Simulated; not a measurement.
Relaxation of a periodic cell of 17 atoms, SiB8N8 (host BN, host structure R3m, interstitial Si), to a largest force component of 0.08 eV/Å in at most 25 steps.

Computed with DFT LDA, scalar-relativistic, plane waves, PAW. Settings: accuracy low, PAW set soft_1, cutoff 420 eV, k mesh 3x3x3, fermi-dirac smearing 0.02 eV, no spin polarisation.

```xyz
17
Lattice="2.5022 1.4447 6.7459 -2.5022 1.4447 6.7459 0.0000 -2.8893 6.7459" Properties=species:S:1:pos:R:3
B 0.000 0.000 10.115
N 0.000 0.000 3.367
B 0.000 -1.445 13.488
N 0.000 -1.445 6.740
B -1.251 0.722 13.488
N -1.251 0.722 6.740
B -1.251 -0.722 16.861
N -1.251 -0.722 10.113
B 1.251 0.722 13.488
N 1.251 0.722 6.740
B 1.251 -0.722 16.861
N 1.251 -0.722 10.113
B 0.000 1.445 16.861
N 0.000 1.445 10.113
B 0.000 0.000 20.234
N 0.000 0.000 13.486
Si 0.045 0.019 5.349
```

Problem. Where does it end, and by what steps?

Solution. The forces met the threshold. Limits of this set-up: coarse k mesh, PAW files made for another functional, low accuracy level. After 12 steps the energy has fallen by 4.282 eV; N10 moved furthest, 0.91 Å. Parted: N4–Si17 (2.02 → 3.10 Å), N6–Si17 (2.03 → 3.10 Å), B9–Si17 (2.04 → 3.42 Å). Joined: B15–Si17 (3.16 → 2.33 Å).

| step | energy less start (eV) | largest force component (eV/Å) | accepted |
| --- | --- | --- | --- |
| 0 | 0.0000 | 4.888 | yes |
| 1 | -1.7807 | 3.514 | yes |
| 2 | -3.0534 | 1.572 | yes |
| 3 | -3.3904 | 0.812 | yes |
| 4 | -3.7294 | 0.491 | yes |
| 5 | -3.9758 | 0.363 | yes |
| 6 | -4.1657 | 0.345 | yes |
| 7 | -4.2272 | 0.319 | yes |
| 8 | -4.2519 | 0.330 | yes |
| 9 | -4.2786 | 0.093 | yes |
| 10 | -4.2789 | 0.092 | yes |
| 11 | -4.2773 | 0.207 | no |
| 12 | -4.2822 | 0.019 | yes |

```xyz
17
Lattice="2.5022 1.4447 6.7459 -2.5022 1.4447 6.7459 0.0000 -2.8893 6.7459" Properties=species:S:1:pos:R:3
B 0.590 0.340 9.842
N 0.590 0.340 2.943
B -0.666 -1.820 13.760
N -0.665 -1.822 7.030
B -1.909 0.332 13.759
N -1.910 0.334 7.030
B -0.653 -0.377 16.571
N -0.659 -0.381 9.862
B 0.592 0.342 13.775
N 0.593 0.342 7.244
B 1.833 -0.377 16.571
N 1.840 -0.381 9.863
B 0.590 1.775 16.571
N 0.590 1.784 9.863
B -0.650 -0.376 20.507
N -0.652 -0.377 13.777
Si 0.590 0.339 5.193
```

Whether the end is a true minimum wasn't checked by a vibrational analysis.

Time of the run: 2.1 min on 1 thread of Arm Neoverse V2, with other jobs on the host, peak memory 0.35 GiB.
